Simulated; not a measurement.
**CO on Cu (110)**

The task, for Cu: find where and how strongly CO adsorbs.

Computed with an electronic-structure code (DFT PBEsol, scalar-relativistic, plane waves, PAW, unless a step's input says otherwise).

3 further runs of the same task are left out: 1 that didn't finish, 2 set aside as unsound or not needed.

## 1. The structure to begin with

The structure is orthorhombic, space group Pmm2 (No. 25). The conventional cell has a = 2.520 Å, b = 3.563 Å, c = 23.299 Å, α = 90.00°, β = 90.00°, γ = 90.00°. Cu (site symmetry mm2) has 7 Cu at 2.52 Å in its first shell of neighbours. Around Cu (site symmetry mm2) lie 11 Cu at 2.50 to 2.52 Å. Cu (site symmetry mm2) is surrounded by 12 Cu at 2.51 to 2.56 Å. Cu (site symmetry mm2) has 12 Cu at 2.44 to 2.55 Å in its first shell of neighbours. Cu (site symmetry mm2) has 11 Cu at 2.46 to 2.56 Å in its first shell of neighbours. Cu (site symmetry mm2) has 7 Cu at 2.44 to 2.52 Å in its first shell of neighbours.

As a file:

```
CELL_PARAMETERS angstrom
2.51968 0.00000 0.00000
0.00000 3.56337 0.00000
0.00000 0.00000 23.29921
ATOMIC_POSITIONS crystal
Cu 0.50000 0.50000 0.36482
Cu 0.00000 0.00000 0.41889
Cu 0.50000 0.50000 0.47296
Cu 0.00000 0.00000 0.52639
Cu 0.50000 0.50000 0.58284
Cu 0.00000 0.00000 0.63114
```

Miller indices refer to the conventional cell of the relaxed bulk, Fm-3m (No. 225): a = 3.563 Å, b = 3.563 Å, c = 3.563 Å, α = 90.00°, β = 90.00°, γ = 90.00°.

It is a (110) slab, 6.3 Å thick as cut, with 17 Å of vacuum; its outer planes are Cu (top) and Cu (bottom). An earlier relaxation, lower half held, gave -39530.4265 eV, work function 4.61 eV (top face), 4.58 eV (bottom face).

## 2. CO put at a top (Cu) site

input.yaml

```yaml
crystal:
  lattice:
    - [2.5196845176, 0.0, 0.0]
    - [0.0, 3.5633720176, 0.0]
    - [0.0, 0.0, 26.4492112939]
  atoms:
    - { symbol: Cu, position: [0.5, 0.5, 0.3213706415] }
    - { symbol: Cu, position: [0.0, 0.0, 0.3690031491] }
    - { symbol: Cu, position: [0.5, 0.5, 0.4166356567] }
    - { symbol: Cu, position: [0.0, 0.0, 0.4636961927] }
    - { symbol: Cu, position: [0.5, 0.5, 0.5134239391] }
    - { symbol: Cu, position: [0.0, 0.0, 0.5559751814] }
    - { symbol: C, position: [0.0, 0.0, 0.6368849665] }
    - { symbol: O, position: [0.0, 0.0, 0.6803645238] }
basis:
  ecutwfc: 420
kpoints:
  mp_grid: { grid: [11, 8, 1] }
hamiltonian:
  xc: pbesol
scf:
  occupations: { method: gaussian, width: 0.1 }
output:
  forces: true
  eigenvalues: true
  write_density: true
  write_potential: true
  elf: true
  volumetric_format: npy
relax:
  adjacent_minimum: "off"
  f_tol: 0.03
  max_steps: 70
  constraints: [{ sites: [0, 1, 2] }]
efield:
  axis: 3
  dipole_correction: true
  ramp_width: 0.04
```

Run with:

```console
dft run input.yaml --threads 2 --pin off --max-ram 5120MiB --backend cpu --events-out ev --progress --plain --runs-dir out
```

The program printed:

```text
Warning: RAYON_NUM_THREADS=2 ignored (pool sized by the plan → 2); use --threads N
Engine: dft, x86_64-unknown-linux-gnu
Pseudopotentials: kind: paw
Pseudopotential: Cu, paw, valence charge 19, recommended cutoff 420 eV (normal), Cu.paw
Pseudopotential: C, paw, valence charge 4, recommended cutoff 420 eV (normal), C.paw
Pseudopotential: O, paw, valence charge 6, recommended cutoff 420 eV (normal), O.paw
Functional definition: PBEsol
  exchange = pbesol_x
  correlation = pbesol_c
Crystal: 8 atoms, lattice volume = 237.476 Å³
Basis set: ecut = 420 eV, 4631 PW (Γ), exchange–correlation on 36×48×360 points (8 copies of the dense FFT grid, shifted against one another)
Bands: 75, of which v1, the nominal top of the filled ones, is band 62 counted from 1 (61 counted from 0)
Symmetry: 4 space group operations
Space group: Pmm2 (ITA 25), of the structure as read, at distance tolerance 6.2e-5 Å
k-points: 30 of 88
Non-local potential: Cu, projectors of the file, l = 0: 3, l = 1: 2, l = 2: 3, l = 3: 1
Non-local potential: C, projectors of the file, l = 0: 2, l = 1: 2, l = 2: 1
Non-local potential: O, projectors of the file, l = 0: 2, l = 1: 2, l = 2: 1
PAW form: soft (Blöchl's): semilocal exchange-correlation on the pseudo side does not see the compensation charge
PAW frozen core: Cu, regenerated for the run's functional, and the local potential with it (the file was generated under x = pbe(κ = 0.804, μ = 0.2195149727645171), c = pbe(β = 0.06672455060314922))
PAW frozen core: C, regenerated for the run's functional, and the local potential with it (the file was generated under x = pbe(κ = 0.804, μ = 0.2195149727645171), c = pbe(β = 0.06672455060314922))
PAW frozen core: O, regenerated for the run's functional, and the local potential with it (the file was generated under x = pbe(κ = 0.804, μ = 0.2195149727645171), c = pbe(β = 0.06672455060314922))
PAW one-centre angular grid: Cu, 590 points (default); XC on 64 Gauss nodes
PAW one-centre angular grid: C, 110 points (default); XC on 64 Gauss nodes
PAW one-centre angular grid: O, 110 points (default); XC on 64 Gauss nodes
Initial density: superposition of atomic densities (neutral atoms: chi_scale 0, normalization atom), corrected by the library's trained network
Initial wavefunctions: pseudopotential atomic-orbital guess
Functional: x = pbesol(κ = 0.804, μ = 0.12345679012345678), c = pbesol(β = 0.046)
SCF iter   1: F=—  HF=-40336.434710 eV  |F-HF|=—  |Δ(HF+E_count)|=         —  Δρ=1.10e-2  dr2=3.91e-1  ethr=1.77e-3  p=-0.078 e·Å  D=-5.92e-2 V/Å  ΔV_dip=1.57 eV  dr2_dipole=1.43e-1  V_vac-E_F(+/−)=5.80/4.24 eV  ⟨swp⟩=7.7  Hψ=9799  notcnv=0  defer=58
efield: sawtooth ramp at fractional position 0.9809 (placed from the atoms, in the widest stretch of the axis that holds none; the zero of the levels goes with the place), width 0.0400; the density the first Hamiltonian is built on has a dipole p = -0.078 e·Å; the dipole correction subtracts the counter field D = -5.92e-2 V/Å, which shifts the + side's vacuum level by +1.57 eV against the − side's; the planar-averaged density in the ramp window peaks in size at 1.1e-5 e/Å³
preconditioner: auto → LDOS  [metal: Δε(μ)=0.091 eV  Ē_g=8.827 eV  σ=0.100 eV  W_gap=0.47  n_scr=50 (ndim 8)  ℏωp=21.0 eV  f_vac=0.583  D(μ)=2.27/eV (n_scr^D=10)  β→1.0]
SCF iter   2: F=—  HF=-40336.699767 eV  |F-HF|=—  |Δ(HF+E_count)|=   2.65e-1  Δρ=3.06e-2  dr2=1.24e0  ethr=3.16e-4  p=-0.024 e·Å  D=-1.85e-2 V/Å  ΔV_dip=0.49 eV  dr2_dipole=1.86e-3  V_vac-E_F(+/−)=5.15/4.66 eV  ⟨swp⟩=2.6  Hψ=4867  notcnv=0  defer=211  recentre
SCF iter   3: F=—  HF=-40336.401440 eV  |F-HF|=—  |Δ(HF+E_count)|=   2.98e-1  Δρ=6.09e-3  dr2=6.08e-2  ethr=3.16e-4  p=-0.046 e·Å  D=-3.47e-2 V/Å  ΔV_dip=0.92 eV  dr2_dipole=6.74e-3  V_vac-E_F(+/−)=5.27/4.35 eV  ⟨swp⟩=2.2  Hψ=4087  notcnv=0  defer=211
SCF iter   4: F=—  HF=-40336.389694 eV  |F-HF|=—  |Δ(HF+E_count)|=   1.17e-2  Δρ=8.44e-4  dr2=1.39e-3  ethr=4.91e-5  p=-0.036 e·Å  D=-2.76e-2 V/Å  ΔV_dip=0.73 eV  dr2_dipole=5.93e-5  V_vac-E_F(+/−)=5.12/4.39 eV  ⟨swp⟩=2.1  Hψ=3686  notcnv=0  defer=209
SCF iter   5: F=—  HF=-40336.389716 eV  |F-HF|=—  |Δ(HF+E_count)|=   2.21e-5  Δρ=5.88e-4  dr2=6.77e-4  ethr=1.12e-6  p=-0.036 e·Å  D=-2.71e-2 V/Å  ΔV_dip=0.72 eV  dr2_dipole=4.97e-5  V_vac-E_F(+/−)=5.10/4.38 eV  ⟨swp⟩=3.3  Hψ=4326  notcnv=0  defer=209
SCF iter   6: F=—  HF=-40336.389725 eV  |F-HF|=—  |Δ(HF+E_count)|=   8.84e-6  Δρ=2.34e-4  dr2=1.63e-4  ethr=5.46e-7  p=-0.036 e·Å  D=-2.72e-2 V/Å  ΔV_dip=0.72 eV  dr2_dipole=1.08e-5  V_vac-E_F(+/−)=5.10/4.38 eV  ⟨swp⟩=2.0  Hψ=2702  notcnv=0  defer=209
SCF iter   7: F=—  HF=-40336.389797 eV  |F-HF|=—  |Δ(HF+E_count)|=   7.21e-5  Δρ=1.16e-4  dr2=2.66e-5  ethr=1.31e-7  p=-0.036 e·Å  D=-2.73e-2 V/Å  ΔV_dip=0.72 eV  dr2_dipole=1.59e-6  V_vac-E_F(+/−)=5.10/4.38 eV  ⟨swp⟩=2.0  Hψ=3115  notcnv=0  defer=209
SCF iter   8: F=-40336.389801 eV  HF=-40336.389800 eV  |F-HF|=9.15e-7  |Δ(HF+E_count)|=   3.89e-6  Δρ=3.63e-5  dr2=2.32e-6  ethr=1.81e-8  p=-0.036 e·Å  D=-2.74e-2 V/Å  ΔV_dip=0.72 eV  dr2_dipole=1.16e-9  V_vac-E_F(+/−)=5.10/4.38 eV  ⟨swp⟩=23.1  Hψ=24813  notcnv=0
SCF 1 converged in 8 iterations: F = -40336.389801 eV  dr2 = 2.32e-6
relax step   1: F+E_penalty+E_count = -40336.38980139 eV  Δ(F+E_penalty+E_count) = +0.000e0 eV  max|allowed force component| = 1.653e0 eV/Å  Δτ_max = 0.0000 Å  (8 SCF iters, dr2 threshold 2.25e-5 eV, accepted)
[... from here on, the SCF cycles and remarks between the steps are left out ...]
relax step   2: F+E_penalty+E_count = -40336.58845810 eV  Δ(F+E_penalty+E_count) = -1.987e-1 eV  max|allowed force component| = 1.478e0 eV/Å  Δτ_max = 0.1314 Å  (7 SCF iters, dr2 threshold 1.00e-4 eV, accepted)
relax step   3: F+E_penalty+E_count = -40336.59202943 eV  Δ(F+E_penalty+E_count) = -3.571e-3 eV  max|allowed force component| = 3.044e0 eV/Å  Δτ_max = 0.1948 Å  (9 SCF iters, dr2 threshold 1.00e-4 eV, accepted)
relax step   4: F+E_penalty+E_count = -40336.74738559 eV  Δ(F+E_penalty+E_count) = -1.554e-1 eV  max|allowed force component| = 2.948e-1 eV/Å  Δτ_max = 0.0791 Å  (8 SCF iters, dr2 threshold 1.00e-4 eV, accepted)
relax step   5: F+E_penalty+E_count = -40336.74962094 eV  Δ(F+E_penalty+E_count) = -2.235e-3 eV  max|allowed force component| = 2.744e-1 eV/Å  Δτ_max = 0.0238 Å  (7 SCF iters, dr2 threshold 5.43e-6 eV, accepted)
relax step   6: F+E_penalty+E_count = -40336.74996822 eV  Δ(F+E_penalty+E_count) = -3.473e-4 eV  max|allowed force component| = 9.832e-3 eV/Å  Δτ_max = 0.0029 Å  (6 SCF iters, dr2 threshold 4.71e-6 eV, accepted)
relax step   7: F+E_penalty+E_count = -40336.74996830 eV  Δ(F+E_penalty+E_count) = -7.301e-8 eV  max|allowed force component| = 9.713e-3 eV/Å  Δτ_max = 0.0000 Å  (3 SCF iters, accepted)
WARN: The output density's exchange-correlation potential varies sharply where the density is thin. Do not read a vacuum level from v_tot or v_xc, or from such a field of the output density. On a cell that repeats whose density bears no net charge and no dipole along the vacuum's axis use v_es (v_loc + v_h of the components); under efield.dipole_correction with no amplitude use v_es + v_field, which holds any external_charges[].barrier, or the levels of the report's work_function block, which leave it out; under a non-zero efield.amplitude the vacuum is tilted and has no level; on a cell that repeats and bears such a dipole with no correction it is tilted too, and efield.dipole_correction with no amplitude gives each side of its ramp a level where efield: is served; in a cell that repeats whose density bears a net charge (total_charge, or a fill off its count) it is curved and has none; of a slab under crystal.periodic whose density bears no net charge use v_es, which has a level on each side, short of where the two are joined; of another it falls or rises all the way out and has none; of a slab beside external_charges read slab_vacuum_level instead, which it has where they leave it neutral. The grid or the basis barely resolves most such structure, and the values can differ between equally converged runs; as a rule a tighter scf.convergence.dr2_threshold does not remove it. Where the density itself ripples (under the LDA too) a higher basis.ecutwfc lessens it. The files hold the spikes' plane waves up to the density's cutoff. Files: v_tot_of_output_density and the like, and their columns of v_z.tsv (output.write_potential); v_xc_of_output_density and the like, and their columns of v_comp_z.tsv (output.write_potential_components). Measured: with its Gaussian average of σ = 0.25 Å subtracted twice, the exchange-correlation potential is over 0.1 eV at 22 of the grid points where the equally averaged density (valence and model cores) is under 1e-3 e/Å³, and 0.270 eV at the most among them, at an averaged density of 9.2e-4 e/Å³. The input density's (outcome.potential() and, of a run that writes arrays, v_tot and v_xc) is over 0.1 eV, so measured, at 20 points of its own thin density, 0.273 eV at the most. See output.write_potential in the manual, Limitations
SCF converged after 3 iterations
Free energy (F): -40336.749968 eV
Harris-Foulkes:  -40336.749968 eV  (|F-HF|=1.36e-8)
Internal energy: -40336.737475 eV  (E = F + TS)
E sigma→0 (E₀):  -40336.743722 eV
Entropy (-TS):   -0.012493 eV (-1.562 meV/atom)
Fermi energy:    2.403133 eV
Dipole field:    D = -0.037726 V/Å  (p = -0.049510 e·Å, saw-weighted, corrected)
Work function:   Φ+ = 5.3926 eV   Φ− = 4.3948 eV
Levels:          The Fermi level and band energies are counted from a zero that moves with the ramp; work functions are not
--- Per-component energies (eV) ---
  E_band       = -3866.206111
  E_kinetic    = 2058.520835
  E_local      = -330369.653942  (includes V_loc(G=0)·N_el)
  E_nonlocal   = 2427.736817
  E_hartree    = 162800.143906
  E_xc         = -650.103291
  E_vxc        = -838.826366  (∫ρ·V_xc dr)
  E_paw        = -10005.558324  (= ΣΔE_a)
  E_vpaw       = -2738.898093  (= ΣTr[D̂ρ^β])
  E_aug_tail   = 0.003862  (compensation charges beyond the density's cutoff)
  E_efield     = 0.000934  (sawtooth field / dipole correction)
  E_vefield    = -5.396046  (∫n·V_field dr)
  E_ewald      = 133400.878127
  E_core_change = 1.293602  (= ΣΔE_core)
  E_smearing   = -0.012493  (= −TS)
  E_closure    = 0.000000  (closes the sum)
  Σ components = -40336.749968   (vs F -40336.749968, Δ=0.00e0)
--- Forces (eV/Å), atoms counted from 1 ---
  atom   1  Cu     0.00000000     0.00000000     0.48706192
  atom   2  Cu     0.00000000     0.00000000    -0.28095835
  atom   3  Cu     0.00000000     0.00000000    -0.20524364
  atom   4  Cu     0.00000000     0.00000000    -0.00182646
  atom   5  Cu     0.00000000     0.00000000     0.00169125
  atom   6  Cu     0.00000000     0.00000000     0.00103669
  atom   7  C      0.00000000     0.00000000    -0.00971316
  atom   8  O      0.00000000     0.00000000     0.00795623
  max |Σ_I F_I| component: 4.47e-6 eV/Å
--- Band table (eV; the first three rows and the last of 30) ---
  k-point 0: bands = ["-110.3848", "-110.0202", "-109.8427", "-109.8071", "-109.7569", "-109.2940", "-68.0631", "-67.8114", "-67.7963", "-67.5626", "-67.5461", "-67.4910", "-67.3890", "-67.3618", "-67.3393", "-67.3277", "-67.3221", "-67.2894", "-67.2829", "-67.2680", "-67.2431", "-66.8485", "-66.8168", "-66.7926", "-22.1133", "-8.1868", "-6.7525", "-5.6314", "-4.7093", "-4.6738", "-2.9284", "-2.6140", "-2.4580", "-2.0848", "-1.9760", "-1.8138", "-1.4320", "-1.3412", "-1.1381", "-1.0285", "-0.8904", "-0.6781", "-0.6485", "-0.6286", "-0.5409", "-0.4502", "-0.3236", "-0.2919", "-0.0814", "-0.0281", "0.0249", "0.0491", "0.2704", "0.2713", "0.5076", "0.5464", "0.5678", "0.7141", "0.8351", "0.8858", "1.0681", "1.2351", "2.9105", "4.0989", "5.2371", "5.5594", "6.9252", "7.3709", "7.3882", "7.5743", "7.8343", "8.4559", "9.0688", "9.6006", "10.1475"]
[... 3 lines left out ...]
--- Relaxed structure (7 steps of the walk, 7 accepted, 0 SCFs on fresh bases) ---
  F+E_penalty+E_count = -40336.74996830 eV   max|allowed force component| = 9.713e-3 eV/Å
  atoms:
    - { symbol: Cu, position: [0.5, 0.5, 0.3213706415] }
    - { symbol: Cu, position: [0.0, 0.0, 0.3690031491] }
    - { symbol: Cu, position: [0.5, 0.5, 0.4166356567000001] }
    - { symbol: Cu, position: [0.0, 0.0, 0.46477688977258647] }
    - { symbol: Cu, position: [0.5, 0.5, 0.5111673940874115] }
    - { symbol: Cu, position: [0.0, 0.0, 0.5576296358326079] }
    - { symbol: C, position: [0.0, 0.0, 0.6266846339932155] }
    - { symbol: O, position: [0.0, 0.0, 0.6700043424454588] }
```

It took 4 min on 2 threads of Intel Xeon Platinum 8259CL at 2.50GHz (Skylake/Cascade Lake), shared host; peak memory 0.82 GiB.

Step by step:

| step | E - E(step 1) (eV/cell) | largest force component (eV/Å) |
| --- | --- | --- |
| 1 | 0.0000 | 1.6527 |
| 2 | -0.1987 | 1.4779 |
| 3 | -0.2022 | 3.0440 |
| 4 | -0.3576 | 0.2948 |
| 5 | -0.3598 | 0.2744 |
| 6 | -0.3602 | 0.0098 |
| 7 | -0.3602 | 0.0097 |

Step 1 is the start.

The cell repeats along c, and a dipole correction in the vacuum removes the field between the copies.

Atoms 1, 2, 3 (counted from 1; the input counts from 0) are held at their places.

From the log: work function 5.39 eV (top face), 4.39 eV (bottom face); dipole along +c -0.050 e·Å per cell.

Plane-averaged electrostatic potential energy of an electron across the slab, counted from the Fermi level:

z (Å), V (eV) and a bar:
```
     2.64       4.39 ############################
     2.94       4.39 ############################
     3.53       4.39 ############################
     3.82       4.39 ############################
     4.41       4.39 ############################
     4.70       4.39 ############################
     5.29       4.39 ############################
     5.58       4.38 ############################
     6.17       4.33 ############################
     6.47       4.27 ############################
     6.76       4.12 ############################
     7.35       3.11 ##########################
     7.64       1.38 ######################
     8.23      -7.92 #####
     8.52      -9.77 ##
     9.11      -7.65 #####
     9.40      -8.82 ###
     9.99      -9.76 ##
    10.29      -8.09 #####
    10.87     -10.17 #
    11.17     -10.13 #
    11.46      -8.30 ####
    12.05      -9.73 ##
    12.34     -10.58 
    12.93      -8.52 ####
    13.22      -9.57 ##
    13.81      -9.57 ##
    14.11      -8.52 ####
    14.69     -10.25 #
    14.99      -8.59 ####
    15.28      -3.95 ############
    15.87       1.48 #######################
    16.16      -2.00 ################
    16.75      -6.21 ########
    17.05      -2.23 ################
    17.63      -3.84 #############
    17.93      -2.35 ###############
    18.51       4.56 ############################
    18.81       5.14 ##############################
    19.40       5.37 ##############################
    19.69       5.39 ##############################
    19.98       5.39 ##############################
    20.57       5.39 ##############################
    20.87       5.39 ##############################
    21.45       5.39 ##############################
    21.75       5.39 ##############################
    22.33       5.39 ##############################
    22.63       5.39 ##############################
    23.22       5.39 ##############################
    23.51       5.39 ##############################
```

Density in a lattice plane of the grid's cell (edges 2.52 and 26.45 Å, at 0.000 of the third edge), which holds Cu and C and O.

Ten even steps from '0' (0.00 e/Å³) to '9' (45.45 e/Å³):
```
000000
000000
000000
000000
000000
000000
000000
000000
920002
000000
410001
000000
200000
000000
000000
000000
000000
000000
000000
000000
```
Columns run along the first of these edges and rows up along the second, over one cell in 6 and 20 even steps from the bottom left corner. Atoms in the plane (fractional): Cu at (0.00, 0.37), Cu at (0.00, 0.46), Cu at (0.00, 0.56), C at (0.00, 0.63), O at (0.00, 0.67).

ELF in the same plane.

Ten even steps from '0' (0.00) to '9' (0.88):
```
000000
000000
000000
000000
000000
994049
995059
885258
942224
222222
631213
212221
421212
222222
000000
000000
000000
000000
000000
000000
```
Columns run along the first of these edges and rows up along the second, over one cell in 6 and 20 even steps from the bottom left corner. Atoms in the plane (fractional): Cu at (0.00, 0.37), Cu at (0.00, 0.46), Cu at (0.00, 0.56), C at (0.00, 0.63), O at (0.00, 0.67).

Both are smooth fields of the valence electrons: close to the nuclei they are not physical.

Maxima of ELF outside the ion cores: 0.93 in the shell around C, 0.5 Å from C; 0.91 beside O, off the lines to its neighbours, 0.6 Å from O; 0.86 on the C–O line, 0.5 Å from C.

[end of part 1 of 3]
